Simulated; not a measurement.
Nb2Ru: the effect of target pressure

Crystal: Nb2Ru.

```
Ru Nb
1.0
     0.00000    2.32965    6.62219
     1.64377    0.00000    6.62219
     1.64377    2.32965    0.00000
Ru Nb
1 2
Direct
  0.00000 0.00000 0.00000
  0.66041 0.66041 0.33959
  0.33959 0.33959 0.66041
```

The cell comes from a database or a generator and needn't be the stable form of this composition.

Alike in all runs:

| Item | Value |
| --- | --- |
| Program | unnamed code |
| Task | relaxation of cell and atoms |
| Functional | PBEsol |
| Potentials or basis | built-in PAW |
| Cutoff | 420 eV (not typed: the program's choice for these potentials) |
| k mesh | 10 × 10 × 10 |
| Occupations | fermi-dirac, width 0.05 eV |
| Spin | no spin polarisation |

Each run relaxes the cell or the atoms first.

Task: One run gave: relaxed volume 14.93 Å³/atom. Which target pressure did it use?
A. 0 GPa
B. 20 GPa
C. 2 GPa
D. 5 GPa
E. 10 GPa

Result: B.

| target pressure | relaxed volume (Å³/atom) |
| --- | --- |
| 0 GPa | 16.12 |
| 2 GPa | 15.98 |
| 5 GPa | 15.78 |
| 10 GPa | 15.47 |
| 20 GPa | 14.93 |
| 30 GPa | 14.47 |

Caveats: the plane-wave basis is chosen anew once the cell has moved, so the energies of steps on either side of that aren't comparable; the PAW data sets come from PBE, with cores solved anew for the run's functional, which leaves a small shift of forces and pressure.

Cost: 6 timed runs behind this (PBEsol cell relaxation; inputs of 3 atoms) took 47 to 55 s of wall time each (median 49 s), on 2 threads of Arm Neoverse V1. Launch command: `dft run input.yaml --threads 2 --pin off --max-ram 5632MiB --backend cpu --events-out ev --progress --plain --runs-dir out`. The hosts were shared, so the times are rough. The program was a development build.
